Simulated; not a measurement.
# Te: a listed cell, distorted in several ways, part 2 of 2

Aim: see how energy, forces, stress and gap of Te answer to moves of single atoms, further strains and shifts, swapped elements, distortions that keep the symmetry. Nothing is relaxed unless a step says so.

DFT PBE, scalar-relativistic, plane waves, PAW. Earlier steps stand in the parts before.

## (9) One element swapped, cell strained: Te → O, first probe

What differs from the listed cell: O takes all sites of Te, and lengths are scaled by 0.687 as a first guess of the size; strain xx, yy, zz, yz, xz, xy = +10.3, -1.5, +4.0, +0.0, +0.0, +0.0 %; atoms moved by 0.10 Å root mean square, at most 0.12 Å.

Input file input.yaml:

```yaml
crystal:
  lattice:
    - [2.3714287476, 0.0, 0.0]
    - [0.0, 3.2097225712, 0.0]
    - [0.0, 0.0, 6.4203751973]
  atoms:
    - { symbol: O, position: [0.5, 0.5201877926, 0.7636615104] }
    - { symbol: O, position: [0.5, 0.4798122074, 0.2636615104] }
    - { symbol: O, position: [0.5, 1.001670336, 0.0063384896] }
    - { symbol: O, position: [0.5, -0.001670336, 0.5063384896] }
basis:
  ecutwfc: 420
kpoints:
  mp_grid: { grid: [8, 6, 4] }
hamiltonian:
  xc: pbe
scf:
  occupations: { method: gaussian, width: 0.1 }
output:
  forces: true
  stress: true
  eigenvalues: true
```

Launch:

```
dft run input.yaml --threads 1 --pin off --max-ram 1331MiB --backend cpu --events-out ev --progress --plain --runs-dir out
```

What it wrote, shortened:

```text
Warning: RAYON_NUM_THREADS=1 ignored (pool sized by the plan → 1); use --threads N
[...]
Pseudopotentials: kind: paw
Pseudopotential: O, paw, valence charge 6, recommended cutoff 420 eV (normal), O.paw
Functional definition: PBE
[...]
Crystal: 4 atoms, lattice volume = 48.870 Å³
Basis set: ecut = 420 eV, 953 PW (Γ), exchange–correlation on 32×48×90 points (8 copies of the dense FFT grid, shifted against one another)
Bands: 16, of which v1, the nominal top of the filled ones, is band 12 counted from 1 (11 counted from 0)
Symmetry: 4 space group operations
Space group: Pmc21 (ITA 26), of the structure as read, at distance tolerance 3.7e-5 Å
k-points: 60 of 192 (time reversal used)
[...]
SCF iter   1: F=—  HF=-2250.183802 eV  |F-HF|=—  |Δ(HF+E_count)|=         —  Δρ=1.11e-2  dr2=1.81e-2  ethr=1.77e-3  ⟨swp⟩=4.6  Hψ=3915  notcnv=0
[...]
SCF iter   6: F=-2250.177872 eV  HF=-2250.177872 eV  |F-HF|=7.96e-9  |Δ(HF+E_count)|=   5.88e-8  Δρ=6.02e-6  dr2=1.63e-8  ethr=4.17e-10  ⟨swp⟩=4.2  Hψ=2936  notcnv=0
[...]
SCF converged after 6 iterations
Free energy (F): -2250.177872 eV
[...]
E sigma→0 (E₀):  -2250.166231 eV
Entropy (-TS):   -0.023282 eV (-5.821 meV/atom)
Fermi energy:    -0.170056 eV
[...]
--- Forces (eV/Å), atoms counted from 1 ---
  atom   1  O     -0.00000000     0.44382730     0.21096067
  atom   2  O     -0.00000000    -0.44382730     0.21096067
  atom   3  O      0.00000000    -0.04422188    -0.21096110
  atom   4  O      0.00000000     0.04422188    -0.21096110
[...]
--- Stress (GPa, compression-positive) ---
      -24.485235       0.000000       0.000000
        0.000000     -26.924213      -0.000000
        0.000000      -0.000000     -27.467055
  P = ⅓ Tr σ = -26.2922 GPa (-262.922 kbar)
--- Band table (eV; the first three rows and the last of 60) ---
  k-point 0: bands = ["-18.5159", "-17.1930", "-16.9252", "-15.3981", "-3.2196", "-3.1963", "-1.8230", "-1.8094", "-1.6353", "-1.2616", "0.1335", "0.6412", "0.6809", "0.6898", "0.7490", "1.2315"]
[...]
```

Run time: 2.8 s. Hardware: 1 thread of an x86-64 CPU, shared host; peak memory 0.45 GiB.

## (10) Substitution of an element, cell strained: Te → O, first probe

What differs from the listed cell: O takes all sites of Te, and lengths are scaled by 0.687 as a first guess of the size; strain xx, yy, zz, yz, xz, xy = +0.3, +0.3, +0.3, +0.0, +0.0, +0.0 %.

Input file input.yaml:

```yaml
crystal:
  lattice:
    - [2.1580790911, 0.0, 0.0]
    - [0.0, 3.2693471111, 0.0]
    - [0.0, 0.0, 6.1938979005]
  atoms:
    - { symbol: O, position: [0.5, 0.545271, 0.760814] }
    - { symbol: O, position: [0.5, 0.454729, 0.260814] }
    - { symbol: O, position: [0.5, 0.987468, 0.009186] }
    - { symbol: O, position: [0.5, 0.012532, 0.509186] }
basis:
  ecutwfc: 420
kpoints:
  mp_grid: { grid: [8, 6, 4] }
hamiltonian:
  xc: pbe
scf:
  occupations: { method: gaussian, width: 0.1 }
output:
  forces: true
  stress: true
  eigenvalues: true
```

Launch:

```
dft run input.yaml --threads 1 --pin off --max-ram 1331MiB --backend cpu --events-out ev --progress --plain --runs-dir out
```

What it wrote, shortened:

```text
Warning: RAYON_NUM_THREADS=1 ignored (pool sized by the plan → 1); use --threads N
[...]
Pseudopotentials: kind: paw
Pseudopotential: O, paw, valence charge 6, recommended cutoff 420 eV (normal), O.paw
Functional definition: PBE
[...]
Crystal: 4 atoms, lattice volume = 43.701 Å³
Basis set: ecut = 420 eV, 877 PW (Γ), exchange–correlation on 30×48×90 points (8 copies of the dense FFT grid, shifted against one another)
Bands: 16, of which v1, the nominal top of the filled ones, is band 12 counted from 1 (11 counted from 0)
Symmetry: 4 space group operations
Space group: Pmc21 (ITA 26), of the structure as read, at distance tolerance 3.5e-5 Å
k-points: 60 of 192 (time reversal used)
[...]
SCF iter   1: F=—  HF=-2251.238257 eV  |F-HF|=—  |Δ(HF+E_count)|=         —  Δρ=6.84e-3  dr2=8.77e-3  ethr=1.77e-3  ⟨swp⟩=4.7  Hψ=3954  notcnv=0
[...]
SCF iter   6: F=-2251.236566 eV  HF=-2251.236566 eV  |F-HF|=6.50e-9  |Δ(HF+E_count)|=   4.91e-8  Δρ=6.10e-6  dr2=1.13e-8  ethr=4.17e-10  ⟨swp⟩=4.3  Hψ=3093  notcnv=0
[...]
SCF converged after 6 iterations
Free energy (F): -2251.236566 eV
[...]
E sigma→0 (E₀):  -2251.229308 eV
Entropy (-TS):   -0.014516 eV (-3.629 meV/atom)
Fermi energy:    1.119134 eV
[...]
--- Forces (eV/Å), atoms counted from 1 ---
  atom   1  O      0.00000000     1.07554024     0.21517570
  atom   2  O      0.00000000    -1.07554024     0.21517570
  atom   3  O     -0.00000000    -0.34370687    -0.21517506
  atom   4  O     -0.00000000     0.34370687    -0.21517506
[...]
--- Stress (GPa, compression-positive) ---
      -34.695669       0.000000      -0.000000
        0.000000     -22.414784       0.000000
       -0.000000       0.000000     -21.072353
  P = ⅓ Tr σ = -26.0609 GPa (-260.609 kbar)
--- Band table (eV; the first three rows and the last of 60) ---
  k-point 0: bands = ["-18.1151", "-16.5774", "-16.4426", "-14.7189", "-2.7349", "-2.5263", "-1.1084", "-1.0764", "-0.7505", "-0.5804", "1.7051", "1.7513", "2.1760", "2.6527", "2.7029", "3.1467"]
[...]
```

Wall time 2.6 s (1 thread of an x86-64 CPU, shared host); peak memory 0.45 GiB.

## (11) Summary of results

What follows sums up all 2 parts.

```
step                                  case  energy (meV/atom)  pressure (GPa)  largest force (eV/Å)  gap on the mesh (eV)
   2               a single atom displaced               +0.0            -0.1                  0.22                  0.00
   5            a change within a subgroup              +42.5            -2.1                  0.40                  0.00
   6        a distortion of lower symmetry              +98.2            -3.9                  0.30                  0.00
   7  a distortion that keeps the symmetry               +4.9            -0.9                  0.15                  0.00
   8       a change within the space group              +72.1             7.7                  0.57                  0.00
```

Energies are counted from step 2, with the smearing taken to zero. A gap of 0.00 means none on the mesh at this level.

**Reading.** Among the distorted cells of the listed formula and level the largest force, 0.57 eV/Å, comes in step 8, shared by 2 atoms. The pressure is 7.7 GPa in the smallest cell and -3.9 GPa in the largest; between them shape and moved atoms count too. The distorted cells of the listed formula and level show no gap on the mesh. The runs treat Te without spin-orbit coupling.
